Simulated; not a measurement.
# KBe4I: from a guess to a relaxed structure

Aim: relax a trial structure of KBe4I and see where it ends.

Computed with an electronic-structure code (DFT PBE, scalar-relativistic, plane waves, PAW, unless a step's input says otherwise).

2 further runs of the same task are left out: 1 that didn't finish, 1 set aside as unsound or not needed.

### 1 The structure to begin with

The structure is cubic, space group F-43m (No. 216). The conventional cell has a = 7.855 Å, b = 7.855 Å, c = 7.855 Å, α = 90.00°, β = 90.00°, γ = 90.00°. Around K (site symmetry -43m) lie 12 Be at 3.26 Å and 4 I at 3.40 Å. Be (site symmetry 3m) is surrounded by 6 Be at 2.78 Å and 3 K at 3.26 Å and 3 I at 3.26 Å. Around I (site symmetry -43m) lie 12 Be at 3.26 Å and 4 K at 3.40 Å.

Structure file:

```cif
data_structure
_symmetry_space_group_name_H-M 'F-43m'
_symmetry_Int_Tables_number 216
_cell_length_a 7.8547
_cell_length_b 7.8547
_cell_length_c 7.8547
_cell_angle_alpha 90.000
_cell_angle_beta 90.000
_cell_angle_gamma 90.000
_cell_volume 484.61
loop_
_atom_site_label
_atom_site_type_symbol
_atom_site_symmetry_multiplicity
_atom_site_Wyckoff_symbol
_atom_site_fract_x
_atom_site_fract_y
_atom_site_fract_z
_atom_site_occupancy
K1 K 4 b 0.50000 0.00000 0.00000 1
Be1 Be 16 e 0.12506 0.12506 0.87494 1
I1 I 4 c 0.25000 0.25000 0.25000 1
```

The cell is invented: species swapped into a database cell of ZrNbFe4 (F-43m, No. 216), with I on the Zr sites, K on the Nb sites and Be on the Fe sites. Its size is a rough estimate.

### 2 A first look at the guess

File input.yaml:

```yaml
crystal:
  lattice:
    - [0.0, 3.92736716, 3.92736716]
    - [3.92736716, 0.0, 3.92736716]
    - [3.92736716, 3.92736716, 0.0]
  atoms:
    - { symbol: K, position: [0.5, 0.5, 0.5] }
    - { symbol: Be, position: [0.62482239, 0.1250592, 0.1250592] }
    - { symbol: Be, position: [0.1250592, 0.62482239, 0.1250592] }
    - { symbol: Be, position: [0.1250592, 0.1250592, 0.62482239] }
    - { symbol: Be, position: [0.1250592, 0.1250592, 0.1250592] }
    - { symbol: I, position: [0.75, 0.75, 0.75] }
basis:
  ecutwfc: 420
kpoints:
  mp_grid: { grid: [4, 4, 4] }
hamiltonian:
  xc: pbe
scf:
  occupations: { method: gaussian, width: 0.1 }
  lower_state_search: "off"
output:
  forces: true
  stress: true
  eigenvalues: true
```

Started as:

```
$ dft run input.yaml --threads 1 --pin off --max-ram 2560MiB --backend cpu --events-out ev --progress --plain --runs-dir out
```

The program printed, shortened:

```text
Warning: RAYON_NUM_THREADS=1 ignored (pool sized by the plan → 1); use --threads N
[...]
Pseudopotentials: kind: paw
Pseudopotential: K, paw, valence charge 9, recommended cutoff 420 eV (normal), K.paw
Pseudopotential: Be, paw, valence charge 2, recommended cutoff 420 eV (normal), Be.paw
Pseudopotential: I, paw, valence charge 17, recommended cutoff 420 eV (normal), I.paw
Functional definition: PBE
[...]
Crystal: 6 atoms, lattice volume = 121.153 Å³
Basis set: ecut = 420 eV, 2421 PW (Γ), exchange–correlation on 80×80×80 points (8 copies of the dense FFT grid, shifted against one another)
Bands: 23, of which v1, the nominal top of the filled ones, is band 17 counted from 1 (16 counted from 0)
Symmetry: 24 space group operations
[...]
SCF converged after 6 iterations
Free energy (F): -9415.235836 eV
[...]
E sigma→0 (E₀):  -9415.227794 eV
Entropy (-TS):   -0.016084 eV (-2.681 meV/atom)
Fermi energy:    6.117129 eV
[...]
--- Forces (eV/Å), atoms counted from 1 ---
  atom   1  K     -0.00000000     0.00000000    -0.00000000
  atom   2  Be     0.06362878    -0.06362878    -0.06362878
  atom   3  Be    -0.06362878     0.06362878    -0.06362878
  atom   4  Be    -0.06362878    -0.06362878     0.06362878
  atom   5  Be     0.06362878     0.06362878     0.06362878
  atom   6  I      0.00000000    -0.00000000    -0.00000000
[...]
--- Stress (GPa, compression-positive) ---
       -3.933213       0.000000      -0.000000
       -0.000000      -3.933213       0.000000
       -0.000000       0.000000      -3.933213
  P = ⅓ Tr σ = -3.9332 GPa (-39.332 kbar)
--- Band table (eV; the first three rows and the last of 8) ---
[... band rows left out ...]
[...]
```

Wall time 0.74 s (1 thread of AMD EPYC 9R45 (Zen 5), shared host); peak memory 0.39 GiB.

Read-out: pressure -3.9 GPa, largest force 0.11 eV/Å, gap on this mesh none (metal). The coarse relaxation is skipped.

[end of part 1 of 3]
